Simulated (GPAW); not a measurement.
Input of a GPAW 26.7.0 run:

run.py

```python
import numpy as np
from ase.io import read, write
from ase.optimize import BFGS
from gpaw import GPAW, PW, setup_paths

setup_paths.insert(0, '.')

atoms = read('POSCAR')
atoms.pbc = (True, True, False)

calc = GPAW(mode=PW(450),
            xc='PBEsol',
            kpts={'size': (6, 6, 1), 'gamma': True},
            occupations={'name': 'fermi-dirac', 'width': 0.05},
            nbands=48,
            convergence={'density': 1e-05, 'energy': 1e-05},
            maxiter=150,
            poissonsolver={'dipolelayer': 'xy'},
            txt='gpaw.txt')
atoms.calc = calc
opt = BFGS(atoms, trajectory='relax.traj', logfile='-')
done = opt.run(fmax=0.02, steps=60)
calc.write('gs.gpw')
write('result.traj', atoms)
print('Converged:', done)
print('Cell:', atoms.cell.cellpar().round(4))
print('Volume:', round(atoms.get_volume(), 4))
print(atoms.get_scaled_positions().round(5))

v = calc.get_electrostatic_potential().mean(axis=(0, 1))
z = np.arange(len(v)) * atoms.cell[2, 2] / len(v)
ef = calc.get_fermi_level()
np.savetxt('planar.dat', np.c_[z, v], fmt='%.4f')
below, above = np.interp([1.5, atoms.cell[2, 2] - 1.5], z, v) - ef
print(f'Work functions: bottom {below:.4f} eV, top {above:.4f} eV')
print('Dipole moment:', *calc.get_dipole_moment().round(5), 'e A')
```

The input POSCAR:

```
PtS2
1.0
    3.5431994758      0.0000000000      0.0000000000
   -1.7715997379      3.0685007567      0.0000000000
    0.0000000000      0.0000000000     22.5582000000
S Pt S Pt S
1 1 2 1 1
Direct
    0.6666666667      0.3333333334      0.3324733356
    0.0000000000      0.0000000000      0.3883155571
    0.3333333333      0.6666666666      0.4441577785
    0.6666666667      0.3333333334      0.5558422215
    0.0000000000      0.0000000000      0.6116844429
    0.3333333333      0.6666666666      0.6675266644
```

Potentials or basis: PAW data sets generated in the run's folder for this functional, pw.

Command:

```bash
$ gpaw-setup -f PBEsol Pt S
$ OMP_NUM_THREADS=1 python run.py
```

Problem. What does it give for the ionisation potential of the upper face?

Solution. 5.76 eV.

Problem. Predict the work function of the lower face.

Solution. 5.16 eV.

Problem. Predict the band gap on the k mesh.

Solution. 1.23 eV, indirect (least direct gap 1.48 eV).

Problem. Estimate the work function of the upper face.

Solution. 5.16 eV.

The path:
| step | energy change (eV) | largest force (eV/Å) |
| --- | --- | --- |
| 1 | 0.0000 | 0.6257 |
| 2 | -0.0170 | 0.4965 |
| 3 | -0.0503 | 0.1268 |
| 4 | -0.0510 | 0.0717 |
| 5 | -0.0514 | 0.0165 |

Caveat: the cutoff is short for stress and forces, so pressures can be off by a GPa or more; the Fermi level lies in a gap; the real-space grid changes only in steps as the cell moves; spin-orbit coupling is left out, which moves the levels of the heavy elements; without dispersion, layers of such crystals drift apart on relaxing, which shifts levels and gaps.

The PBEsol relaxation behind this (6 atoms in its input) took 3.2 min on one thread of Arm Neoverse V1. The host was shared, so the time is rough.
